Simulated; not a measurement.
# TiAl: biaxial against axial strain

This session takes TiAl and sets out to map the energy over biaxial and axial strain.

Program: an electronic-structure code. Level of theory: DFT LDA, scalar-relativistic, plane waves, PAW. These are calculated values, not measurements.

**1. The structure to begin with**

The structure is tetragonal, space group P4/mmm (No. 123). The conventional cell has a = 2.837 Å, b = 2.837 Å, c = 4.059 Å, α = 90.00°, β = 90.00°, γ = 90.00°. Ti (site symmetry 4/mmm) is surrounded by 4 Ti at 2.84 Å and 8 Al at 2.85 Å. Al (site symmetry 4/mmm) is surrounded by 4 Al at 2.84 Å and 8 Ti at 2.85 Å.

As a file:

```cif
data_structure
_symmetry_space_group_name_H-M 'P4/mmm'
_symmetry_Int_Tables_number 123
_cell_length_a 2.8373
_cell_length_b 2.8373
_cell_length_c 4.0591
_cell_angle_alpha 90.000
_cell_angle_beta 90.000
_cell_angle_gamma 90.000
_cell_volume 32.68
loop_
_atom_site_label
_atom_site_type_symbol
_atom_site_symmetry_multiplicity
_atom_site_Wyckoff_symbol
_atom_site_fract_x
_atom_site_fract_y
_atom_site_fract_z
_atom_site_occupancy
Ti1 Ti 1 a 0.00000 0.00000 0.00000 1
Al1 Al 1 d 0.50000 0.50000 0.50000 1
```

The structure comes from the Crystallography Open Database.

**2. A first look at the start**

File input.yaml:

```yaml
crystal:
  lattice:
    - [2.8373, 0.0, 0.0]
    - [0.0, 2.8373, 0.0]
    - [0.0, 0.0, 4.0591]
  atoms:
    - { symbol: Ti, position: [0.0, 0.0, 0.0] }
    - { symbol: Al, position: [0.5, 0.5, 0.5] }
basis:
  ecutwfc: 420
kpoints:
  mp_grid: { grid: [6, 6, 4] }
hamiltonian:
  xc: lda
scf:
  occupations: { method: gaussian, width: 0.1 }
output:
  forces: true
  stress: true
  eigenvalues: true
```

The program printed, shortened:

```text
[...]
SCF converged after 6 iterations
Free energy (F): -2963.978845 eV
[...]
E sigma→0 (E₀):  -2963.975150 eV
Entropy (-TS):   -0.007390 eV (-3.695 meV/atom)
Fermi energy:    10.640461 eV
[...]
--- Forces (eV/Å), atoms counted from 1 ---
  atom   1  Ti    -0.00000000     0.00000000     0.00000000
  atom   2  Al     0.00000000     0.00000000     0.00000000
[...]
--- Stress (GPa, compression-positive) ---
       -7.515448       0.000000       0.000000
        0.000000      -7.515448       0.000000
        0.000000       0.000000      -6.486170
  P = ⅓ Tr σ = -7.1724 GPa (-71.724 kbar)
--- Band table (eV; the first three rows and the last of 30) ---
  k-point 0: bands = ["-45.5020", "-22.2065", "-21.7692", "-21.7692", "1.6834", "8.7500", "9.7380", "10.3805", "12.6503", "12.6503", "13.7301", "16.7540"]
[...]
```

It took 0.92 s on 1 thread of an Arm CPU, shared host; peak memory 0.27 GiB.

The cell is taken as given, not relaxed at this level.

**3. The undisturbed cell**

input.yaml, as its differences from that of step 2:

```diff
@@ -11,3 +11,3 @@
 kpoints:
-  mp_grid: { grid: [6, 6, 4] }
+  mp_grid: { grid: [16, 16, 12] }
 hamiltonian:
@@ -15,3 +15,3 @@
 scf:
-  occupations: { method: gaussian, width: 0.1 }
+  occupations: { method: gaussian, width: 0.15 }
 output:
```

The program printed, shortened:

```text
Warning: RAYON_NUM_THREADS=1 ignored (pool sized by the plan → 1); use --threads N
[...]
Pseudopotentials: kind: paw
Pseudopotential: Ti, paw, valence charge 12, recommended cutoff 420 eV (normal), Ti.paw
Pseudopotential: Al, paw, valence charge 3, recommended cutoff 420 eV (normal), Al.paw
Functional definition: SPW92
[...]
Crystal: 2 atoms, lattice volume = 32.677 Å³
Basis set: ecut = 420 eV, 657 PW (Γ)
Bands: 12, of which v1, the nominal top of the filled ones, is band 8 counted from 1 (7 counted from 0)
Symmetry: 16 space group operations
Space group: P4/mmm (ITA 123), of the structure as read, at distance tolerance 3.2e-5 Å
k-points: 315 of 3072
[...]
SCF iter   1: F=—  HF=-2963.987120 eV  |F-HF|=—  |Δ(HF+E_count)|=         —  Δρ=5.22e-3  dr2=1.09e-2  ethr=1.77e-3  ⟨swp⟩=5.0  Hψ=18836  notcnv=0
[...]
SCF iter   6: F=-2963.984926 eV  HF=-2963.984926 eV  |F-HF|=1.36e-9  |Δ(HF+E_count)|=   1.05e-8  Δρ=2.16e-6  dr2=2.05e-9  ethr=5.04e-10  ⟨swp⟩=2.3  Hψ=13085  notcnv=0
the search or the solves at the SCF's close seem to have found levels that the self-consistency loop had missed (the run counts 1). By its estimate they hold under 1e-12 electrons; where the run keeps them, the occupations were computed again with them
[...]
SCF converged after 6 iterations
Free energy (F): -2963.984926 eV
[...]
E sigma→0 (E₀):  -2963.974405 eV
Entropy (-TS):   -0.021043 eV (-10.521 meV/atom)
Fermi energy:    10.614720 eV
[...]
--- Forces (eV/Å), atoms counted from 1 ---
  atom   1  Ti     0.00000000     0.00000000     0.00000000
  atom   2  Al     0.00000000     0.00000000     0.00000000
[...]
--- Stress (GPa, compression-positive) ---
       -7.621985       0.000000       0.000000
        0.000000      -7.621985       0.000000
        0.000000       0.000000      -6.755407
  P = ⅓ Tr σ = -7.3331 GPa (-73.331 kbar)
--- Band table (eV; the first three rows and the last of 315) ---
  k-point 0: bands = ["-45.4340", "-22.1311", "-21.7091", "-21.7091", "1.6715", "8.7848", "9.7816", "10.3786", "12.7054", "12.7054", "13.7817", "16.7827"]
[...]
```

Wall time 8.7 s (1 thread of an Arm CPU, shared host); peak memory 0.39 GiB.

The reference gives a free energy of -2963.9849 eV, pressure -7.33 GPa, largest force 0.000 eV/Å and gap on the mesh none (metal).

**4. Setting up biaxial against axial strain**

The cell is strained by p along both x and y and by q along z, with fractional coordinates fixed.

**5. Point p = -0.030, q = -0.030**

input.yaml, as its differences from that of step 3:

```diff
@@ -2,5 +2,5 @@
   lattice:
-    - [2.8373, 0.0, 0.0]
-    - [0.0, 2.8373, 0.0]
-    - [0.0, 0.0, 4.0591]
+    - [2.752181, 0.0, 0.0]
+    - [0.0, 2.752181, 0.0]
+    - [0.0, 0.0, 3.937327]
   atoms:
```

The program printed, shortened:

```text
Warning: RAYON_NUM_THREADS=1 ignored (pool sized by the plan → 1); use --threads N
[...]
[... 4 set-up lines as earlier in the session ...]
[...]
Crystal: 2 atoms, lattice volume = 29.823 Å³
Basis set: ecut = 420 eV, 585 PW (Γ)
Bands: 12, of which v1, the nominal top of the filled ones, is band 8 counted from 1 (7 counted from 0)
[... 1 set-up line as earlier in the session ...]
Space group: P4/mmm (ITA 123), of the structure as read, at distance tolerance 3.1e-5 Å
k-points: 315 of 3072
[...]
SCF iter   1: F=—  HF=-2964.030348 eV  |F-HF|=—  |Δ(HF+E_count)|=         —  Δρ=5.87e-3  dr2=1.55e-2  ethr=1.77e-3  ⟨swp⟩=5.0  Hψ=18890  notcnv=0
[...]
SCF iter   6: F=-2964.026795 eV  HF=-2964.026795 eV  |F-HF|=1.80e-10  |Δ(HF+E_count)|=   4.20e-9  Δρ=1.31e-6  dr2=3.37e-10  ethr=1.31e-10  ⟨swp⟩=1.5  Hψ=11850  notcnv=0
[...]
SCF converged after 6 iterations
Free energy (F): -2964.026795 eV
[...]
E sigma→0 (E₀):  -2964.016905 eV
Entropy (-TS):   -0.019780 eV (-9.890 meV/atom)
Fermi energy:    11.835307 eV
[...]
--- Forces (eV/Å), atoms counted from 1 ---
  atom   1  Ti    -0.00000000     0.00000000     0.00000000
  atom   2  Al     0.00000000     0.00000000     0.00000000
[...]
--- Stress (GPa, compression-positive) ---
        3.161177       0.000000       0.000000
        0.000000       3.161177       0.000000
        0.000000       0.000000       4.018206
  P = ⅓ Tr σ = 3.4469 GPa (34.469 kbar)
--- Band table (eV; the first three rows and the last of 315) ---
  k-point 0: bands = ["-44.0118", "-20.7285", "-20.2258", "-20.2258", "2.4856", "9.8218", "10.8694", "11.7275", "14.1711", "14.1711", "15.3935", "18.7361"]
[...]
```

Wall time 6.3 s (1 thread of an Arm CPU, shared host); peak memory 0.38 GiB.

**6. Point p = -0.030, q = 0.000**

input.yaml, as its differences from that of step 5:

```diff
@@ -4,3 +4,3 @@
     - [0.0, 2.752181, 0.0]
-    - [0.0, 0.0, 3.937327]
+    - [0.0, 0.0, 4.0591]
   atoms:
```

The program printed, shortened:

```text
[...]
SCF converged after 6 iterations
Free energy (F): -2964.033152 eV
[...]
E sigma→0 (E₀):  -2964.022890 eV
Entropy (-TS):   -0.020524 eV (-10.262 meV/atom)
Fermi energy:    11.416751 eV
[...]
--- Forces (eV/Å), atoms counted from 1 ---
  atom   1  Ti    -0.00000000    -0.00000000     0.00000000
  atom   2  Al     0.00000000     0.00000000     0.00000000
[...]
--- Stress (GPa, compression-positive) ---
       -0.005545       0.000000       0.000000
        0.000000      -0.005545       0.000000
        0.000000       0.000000      -1.767939
  P = ⅓ Tr σ = -0.5930 GPa (-5.930 kbar)
--- Band table (eV; the first three rows and the last of 315) ---
  k-point 0: bands = ["-44.4887", "-21.1976", "-20.6961", "-20.6961", "2.1745", "9.3944", "10.4954", "10.9419", "13.7450", "13.7450", "14.9541", "17.7126"]
[...]
```

It took 6.3 s on 1 thread of an Arm CPU, shared host; peak memory 0.38 GiB.

**7. Point p = -0.030, q = 0.030**

input.yaml, as its differences from that of step 6:

```diff
@@ -4,3 +4,3 @@
     - [0.0, 2.752181, 0.0]
-    - [0.0, 0.0, 4.0591]
+    - [0.0, 0.0, 4.180873]
   atoms:
```

The program printed, shortened:

```text
[...]
SCF converged after 6 iterations
Free energy (F): -2964.007464 eV
[...]
E sigma→0 (E₀):  -2963.996739 eV
Entropy (-TS):   -0.021449 eV (-10.725 meV/atom)
Fermi energy:    11.029713 eV
[...]
--- Forces (eV/Å), atoms counted from 1 ---
  atom   1  Ti    -0.00000000    -0.00000000     0.00000000
  atom   2  Al     0.00000000     0.00000000     0.00000000
[...]
--- Stress (GPa, compression-positive) ---
       -2.599043       0.000000       0.000000
        0.000000      -2.599043       0.000000
        0.000000       0.000000      -7.041281
  P = ⅓ Tr σ = -4.0798 GPa (-40.798 kbar)
--- Band table (eV; the first three rows and the last of 315) ---
  k-point 0: bands = ["-44.9313", "-21.6312", "-21.1342", "-21.1342", "1.8818", "8.9822", "10.1376", "10.2242", "13.3513", "13.3513", "14.5410", "16.7467"]
[...]
```

Run time: 6.7 s. Hardware: 1 thread of an Arm CPU, shared host; peak memory 0.38 GiB.

**8. Point p = 0.000, q = -0.030**

input.yaml, as its differences from that of step 7:

```diff
@@ -2,5 +2,5 @@
   lattice:
-    - [2.752181, 0.0, 0.0]
-    - [0.0, 2.752181, 0.0]
-    - [0.0, 0.0, 4.180873]
+    - [2.8373, 0.0, 0.0]
+    - [0.0, 2.8373, 0.0]
+    - [0.0, 0.0, 3.937327]
   atoms:
```

The program printed, shortened:

```text
Warning: RAYON_NUM_THREADS=1 ignored (pool sized by the plan → 1); use --threads N
[...]
[... 4 set-up lines as earlier in the session ...]
[...]
Crystal: 2 atoms, lattice volume = 31.697 Å³
Basis set: ecut = 420 eV, 625 PW (Γ)
Bands: 12, of which v1, the nominal top of the filled ones, is band 8 counted from 1 (7 counted from 0)
[... 2 set-up lines as earlier in the session ...]
k-points: 315 of 3072
[...]
SCF iter   1: F=—  HF=-2964.015497 eV  |F-HF|=—  |Δ(HF+E_count)|=         —  Δρ=5.42e-3  dr2=1.40e-2  ethr=1.77e-3  ⟨swp⟩=5.0  Hψ=18825  notcnv=0
[...]
SCF iter   6: F=-2964.012573 eV  HF=-2964.012573 eV  |F-HF|=3.66e-10  |Δ(HF+E_count)|=   5.66e-9  Δρ=1.70e-6  dr2=7.54e-10  ethr=3.44e-10  ⟨swp⟩=2.3  Hψ=13089  notcnv=0
the search or the solves at the SCF's close seem to have found levels that the self-consistency loop had missed (the run counts 1). By its estimate they hold under 1e-12 electrons; where the run keeps them, the occupations were computed again with them
[...]
SCF converged after 6 iterations
Free energy (F): -2964.012573 eV
[...]
E sigma→0 (E₀):  -2964.002309 eV
Entropy (-TS):   -0.020528 eV (-10.264 meV/atom)
Fermi energy:    11.029311 eV
[...]
--- Forces (eV/Å), atoms counted from 1 ---
  atom   1  Ti    -0.00000000     0.00000000     0.00000000
  atom   2  Al    -0.00000000     0.00000000     0.00000000
[...]
--- Stress (GPa, compression-positive) ---
       -5.179729       0.000000       0.000000
        0.000000      -5.179729       0.000000
        0.000000       0.000000      -2.302787
  P = ⅓ Tr σ = -4.2207 GPa (-42.207 kbar)
--- Band table (eV; the first three rows and the last of 315) ---
  k-point 0: bands = ["-44.9652", "-21.6661", "-21.2486", "-21.2486", "1.9571", "9.2028", "10.1424", "11.1400", "13.1283", "13.1283", "14.2081", "17.7680"]
[...]
```

Wall time 9.2 s (1 thread of an Arm CPU, shared host); peak memory 0.39 GiB.

**9. p = 0.000, q = 0.030**

input.yaml, as its differences from that of step 8:

```diff
@@ -4,3 +4,3 @@
     - [0.0, 2.8373, 0.0]
-    - [0.0, 0.0, 3.937327]
+    - [0.0, 0.0, 4.180873]
   atoms:
```

The program printed, shortened:

```text
[...]
SCF converged after 6 iterations
Free energy (F): -2963.930181 eV
[...]
E sigma→0 (E₀):  -2963.919175 eV
Entropy (-TS):   -0.022012 eV (-11.006 meV/atom)
Fermi energy:    10.237084 eV
[...]
--- Forces (eV/Å), atoms counted from 1 ---
  atom   1  Ti    -0.00000000     0.00000000     0.00000000
  atom   2  Al     0.00000000     0.00000000     0.00000000
[...]
--- Stress (GPa, compression-positive) ---
       -9.508523       0.000000       0.000000
        0.000000      -9.508523       0.000000
        0.000000       0.000000     -11.070457
  P = ⅓ Tr σ = -10.0292 GPa (-100.292 kbar)
--- Band table (eV; the first three rows and the last of 315) ---
  k-point 0: bands = ["-45.8643", "-22.5568", "-22.1330", "-22.1330", "1.4023", "8.3837", "9.4397", "9.6829", "12.3187", "12.3187", "13.3849", "15.8540"]
[...]
```

Wall time 7 s (1 thread of an Arm CPU, shared host); peak memory 0.39 GiB.

**10. At p = 0.030, q = -0.030**

input.yaml, as its differences from that of step 9:

```diff
@@ -2,5 +2,5 @@
   lattice:
-    - [2.8373, 0.0, 0.0]
-    - [0.0, 2.8373, 0.0]
-    - [0.0, 0.0, 4.180873]
+    - [2.922419, 0.0, 0.0]
+    - [0.0, 2.922419, 0.0]
+    - [0.0, 0.0, 3.937327]
   atoms:
```

The program printed, shortened:

```text
[...]
SCF converged after 6 iterations
Free energy (F): -2963.910034 eV
[...]
E sigma→0 (E₀):  -2963.899175 eV
Entropy (-TS):   -0.021717 eV (-10.859 meV/atom)
Fermi energy:    10.292641 eV
[...]
--- Forces (eV/Å), atoms counted from 1 ---
  atom   1  Ti    -0.00000000     0.00000000     0.00000000
  atom   2  Al     0.00000000    -0.00000000     0.00000000
[...]
--- Stress (GPa, compression-positive) ---
      -11.507881       0.000000       0.000000
        0.000000     -11.507881       0.000000
        0.000000       0.000000      -7.066070
  P = ⅓ Tr σ = -10.0273 GPa (-100.273 kbar)
--- Band table (eV; the first three rows and the last of 315) ---
  k-point 0: bands = ["-45.8490", "-22.5303", "-22.1853", "-22.1853", "1.4757", "8.6423", "9.4657", "10.6119", "12.1803", "12.1803", "13.1267", "16.8575"]
[...]
```

Wall time 6.7 s (1 thread of an Arm CPU, shared host); peak memory 0.39 GiB.

**11. Point p = 0.030, q = 0.000**

input.yaml, as its differences from that of step 10:

```diff
@@ -4,3 +4,3 @@
     - [0.0, 2.922419, 0.0]
-    - [0.0, 0.0, 3.937327]
+    - [0.0, 0.0, 4.0591]
   atoms:
```

The program printed, shortened:

```text
Warning: RAYON_NUM_THREADS=1 ignored (pool sized by the plan → 1); use --threads N
[...]
[... 4 set-up lines as earlier in the session ...]
[...]
Crystal: 2 atoms, lattice volume = 34.667 Å³
Basis set: ecut = 420 eV, 673 PW (Γ)
Bands: 12, of which v1, the nominal top of the filled ones, is band 8 counted from 1 (7 counted from 0)
[... 1 set-up line as earlier in the session ...]
Space group: P4/mmm (ITA 123), of the structure as read, at distance tolerance 3.3e-5 Å
k-points: 315 of 3072
[...]
SCF iter   1: F=—  HF=-2963.854583 eV  |F-HF|=—  |Δ(HF+E_count)|=         —  Δρ=5.06e-3  dr2=1.12e-2  ethr=1.77e-3  ⟨swp⟩=5.0  Hψ=18898  notcnv=0
[...]
SCF iter   6: F=-2963.852654 eV  HF=-2963.852654 eV  |F-HF|=2.10e-9  |Δ(HF+E_count)|=   6.67e-9  Δρ=2.40e-6  dr2=2.88e-9  ethr=3.18e-10  ⟨swp⟩=2.2  Hψ=13392  notcnv=0
the search or the solves at the SCF's close seem to have found levels that the self-consistency loop had missed (the run counts 1). By its estimate they hold under 1e-12 electrons; where the run keeps them, the occupations were computed again with them
[...]
SCF converged after 6 iterations
Free energy (F): -2963.852654 eV
[...]
E sigma→0 (E₀):  -2963.841565 eV
Entropy (-TS):   -0.022178 eV (-11.089 meV/atom)
Fermi energy:    9.890027 eV
[...]
--- Forces (eV/Å), atoms counted from 1 ---
  atom   1  Ti    -0.00000000     0.00000000     0.00000000
  atom   2  Al     0.00000000     0.00000000     0.00000000
[...]
--- Stress (GPa, compression-positive) ---
      -13.355495       0.000000       0.000000
        0.000000     -13.355495       0.000000
        0.000000       0.000000     -10.540503
  P = ⅓ Tr σ = -12.4172 GPa (-124.172 kbar)
--- Band table (eV; the first three rows and the last of 315) ---
  k-point 0: bands = ["-46.3032", "-22.9847", "-22.6296", "-22.6296", "1.2117", "8.2369", "9.1217", "9.8712", "11.7657", "11.7657", "12.7186", "15.9082"]
[...]
```

It took 9.4 s on 1 thread of an Arm CPU, shared host; peak memory 0.39 GiB.

**12. Point p = 0.030, q = 0.030**

input.yaml, as its differences from that of step 11:

```diff
@@ -4,3 +4,3 @@
     - [0.0, 2.922419, 0.0]
-    - [0.0, 0.0, 4.0591]
+    - [0.0, 0.0, 4.180873]
   atoms:
```

The program printed, shortened:

```text
[...]
SCF converged after 6 iterations
Free energy (F): -2963.773285 eV
[...]
E sigma→0 (E₀):  -2963.762001 eV
Entropy (-TS):   -0.022567 eV (-11.283 meV/atom)
Fermi energy:    9.518190 eV
[...]
--- Forces (eV/Å), atoms counted from 1 ---
  atom   1  Ti     0.00000000     0.00000000     0.00000000
  atom   2  Al     0.00000000     0.00000000     0.00000000
[...]
--- Stress (GPa, compression-positive) ---
      -14.735261       0.000000       0.000000
        0.000000     -14.735261       0.000000
        0.000000       0.000000     -13.911418
  P = ⅓ Tr σ = -14.4606 GPa (-144.606 kbar)
--- Band table (eV; the first three rows and the last of 315) ---
  k-point 0: bands = ["-46.7239", "-23.4043", "-23.0427", "-23.0427", "0.9633", "7.8466", "8.7926", "9.1953", "11.3838", "11.3838", "12.3349", "15.0114"]
[...]
```

It took 7.5 s on 1 thread of an Arm CPU, shared host; peak memory 0.39 GiB.

**13. Point p = -0.030, q = -0.015**

input.yaml, as its differences from that of step 12:

```diff
@@ -2,5 +2,5 @@
   lattice:
-    - [2.922419, 0.0, 0.0]
-    - [0.0, 2.922419, 0.0]
-    - [0.0, 0.0, 4.180873]
+    - [2.752181, 0.0, 0.0]
+    - [0.0, 2.752181, 0.0]
+    - [0.0, 0.0, 3.9982135]
   atoms:
```

The program printed, shortened:

```text
[...]
SCF converged after 6 iterations
Free energy (F): -2964.034149 eV
[...]
E sigma→0 (E₀):  -2964.024105 eV
Entropy (-TS):   -0.020087 eV (-10.044 meV/atom)
Fermi energy:    11.621227 eV
[...]
--- Forces (eV/Å), atoms counted from 1 ---
  atom   1  Ti    -0.00000000    -0.00000000     0.00000000
  atom   2  Al     0.00000000     0.00000000     0.00000000
[...]
--- Stress (GPa, compression-positive) ---
        1.492523       0.000000       0.000000
        0.000000       1.492523       0.000000
        0.000000       0.000000       1.092248
  P = ⅓ Tr σ = 1.3591 GPa (13.591 kbar)
--- Band table (eV; the first three rows and the last of 315) ---
  k-point 0: bands = ["-44.2553", "-20.9682", "-20.4657", "-20.4657", "2.3277", "9.6059", "10.6800", "11.3257", "13.9534", "13.9534", "15.1699", "18.2171"]
[...]
```

Run time: 7.9 s. Hardware: 1 thread of an Arm CPU, shared host; peak memory 0.38 GiB.

**14. At p = -0.030, q = 0.015**

input.yaml, as its differences from that of step 13:

```diff
@@ -4,3 +4,3 @@
     - [0.0, 2.752181, 0.0]
-    - [0.0, 0.0, 3.9982135]
+    - [0.0, 0.0, 4.1199865]
   atoms:
```

The program printed, shortened:

```text
Warning: RAYON_NUM_THREADS=1 ignored (pool sized by the plan → 1); use --threads N
[...]
[... 4 set-up lines as earlier in the session ...]
[...]
Crystal: 2 atoms, lattice volume = 31.207 Å³
Basis set: ecut = 420 eV, 633 PW (Γ)
Bands: 12, of which v1, the nominal top of the filled ones, is band 8 counted from 1 (7 counted from 0)
[... 2 set-up lines as earlier in the session ...]
k-points: 315 of 3072
[...]
SCF iter   1: F=—  HF=-2964.027045 eV  |F-HF|=—  |Δ(HF+E_count)|=         —  Δρ=5.85e-3  dr2=1.34e-2  ethr=1.77e-3  ⟨swp⟩=5.0  Hψ=18889  notcnv=0
[...]
SCF iter   6: F=-2964.024104 eV  HF=-2964.024104 eV  |F-HF|=1.05e-9  |Δ(HF+E_count)|=   1.69e-8  Δρ=2.04e-6  dr2=1.69e-9  ethr=6.43e-10  ⟨swp⟩=2.3  Hψ=12770  notcnv=0
[...]
SCF converged after 6 iterations
Free energy (F): -2964.024104 eV
[...]
E sigma→0 (E₀):  -2964.013588 eV
Entropy (-TS):   -0.021031 eV (-10.516 meV/atom)
Fermi energy:    11.219941 eV
[...]
--- Forces (eV/Å), atoms counted from 1 ---
  atom   1  Ti    -0.00000000     0.00000000     0.00000000
  atom   2  Al     0.00000000     0.00000000     0.00000000
[...]
--- Stress (GPa, compression-positive) ---
       -1.362232       0.000000       0.000000
        0.000000      -1.362232       0.000000
        0.000000       0.000000      -4.491896
  P = ⅓ Tr σ = -2.4055 GPa (-24.055 kbar)
--- Band table (eV; the first three rows and the last of 315) ---
  k-point 0: bands = ["-44.7137", "-21.4182", "-20.9186", "-20.9186", "2.0259", "9.1866", "10.3148", "10.5750", "13.5447", "13.5447", "14.7447", "17.2226"]
[...]
```

Run time: 6.1 s. Hardware: 1 thread of an Arm CPU, shared host; peak memory 0.38 GiB.

**15. Point p = -0.015, q = -0.030**

input.yaml, as its differences from that of step 14:

```diff
@@ -2,5 +2,5 @@
   lattice:
-    - [2.752181, 0.0, 0.0]
-    - [0.0, 2.752181, 0.0]
-    - [0.0, 0.0, 4.1199865]
+    - [2.7947405, 0.0, 0.0]
+    - [0.0, 2.7947405, 0.0]
+    - [0.0, 0.0, 3.937327]
   atoms:
```

The program printed, shortened:

```text
[...]
SCF converged after 6 iterations
Free energy (F): -2964.031910 eV
[...]
E sigma→0 (E₀):  -2964.021821 eV
Entropy (-TS):   -0.020176 eV (-10.088 meV/atom)
Fermi energy:    11.422067 eV
[...]
--- Forces (eV/Å), atoms counted from 1 ---
  atom   1  Ti    -0.00000000     0.00000000     0.00000000
  atom   2  Al    -0.00000000    -0.00000000    -0.00000000
[...]
--- Stress (GPa, compression-positive) ---
       -1.288763       0.000000       0.000000
        0.000000      -1.288763       0.000000
        0.000000       0.000000       0.656036
  P = ⅓ Tr σ = -0.6405 GPa (-6.405 kbar)
--- Band table (eV; the first three rows and the last of 315) ---
  k-point 0: bands = ["-44.4983", "-21.2075", "-20.7494", "-20.7494", "2.2153", "9.5039", "10.4988", "11.4258", "13.6365", "13.6365", "14.7863", "18.2445"]
[...]
```

Run time: 6 s. Hardware: 1 thread of an Arm CPU, shared host; peak memory 0.38 GiB.

**16. Point p = -0.015, q = 0.000**

input.yaml, as its differences from that of step 15:

```diff
@@ -4,3 +4,3 @@
     - [0.0, 2.7947405, 0.0]
-    - [0.0, 0.0, 3.937327]
+    - [0.0, 0.0, 4.0591]
   atoms:
```

The program printed, shortened:

```text
[...]
SCF converged after 6 iterations
Free energy (F): -2964.020684 eV
[...]
E sigma→0 (E₀):  -2964.010300 eV
Entropy (-TS):   -0.020767 eV (-10.384 meV/atom)
Fermi energy:    11.005272 eV
[...]
--- Forces (eV/Å), atoms counted from 1 ---
  atom   1  Ti    -0.00000000     0.00000000     0.00000000
  atom   2  Al     0.00000000    -0.00000000     0.00000000
[...]
--- Stress (GPa, compression-positive) ---
       -4.065990       0.000000       0.000000
        0.000000      -4.065990       0.000000
        0.000000       0.000000      -4.445310
  P = ⅓ Tr σ = -4.1924 GPa (-41.924 kbar)
--- Band table (eV; the first three rows and the last of 315) ---
  k-point 0: bands = ["-44.9712", "-21.6748", "-21.2149", "-21.2149", "1.9174", "9.0810", "10.1314", "10.6529", "13.2120", "13.2120", "14.3534", "17.2407"]
[...]
```

It took 6.1 s on 1 thread of an Arm CPU, shared host; peak memory 0.38 GiB.

(Part 1 of 2 ends here.)
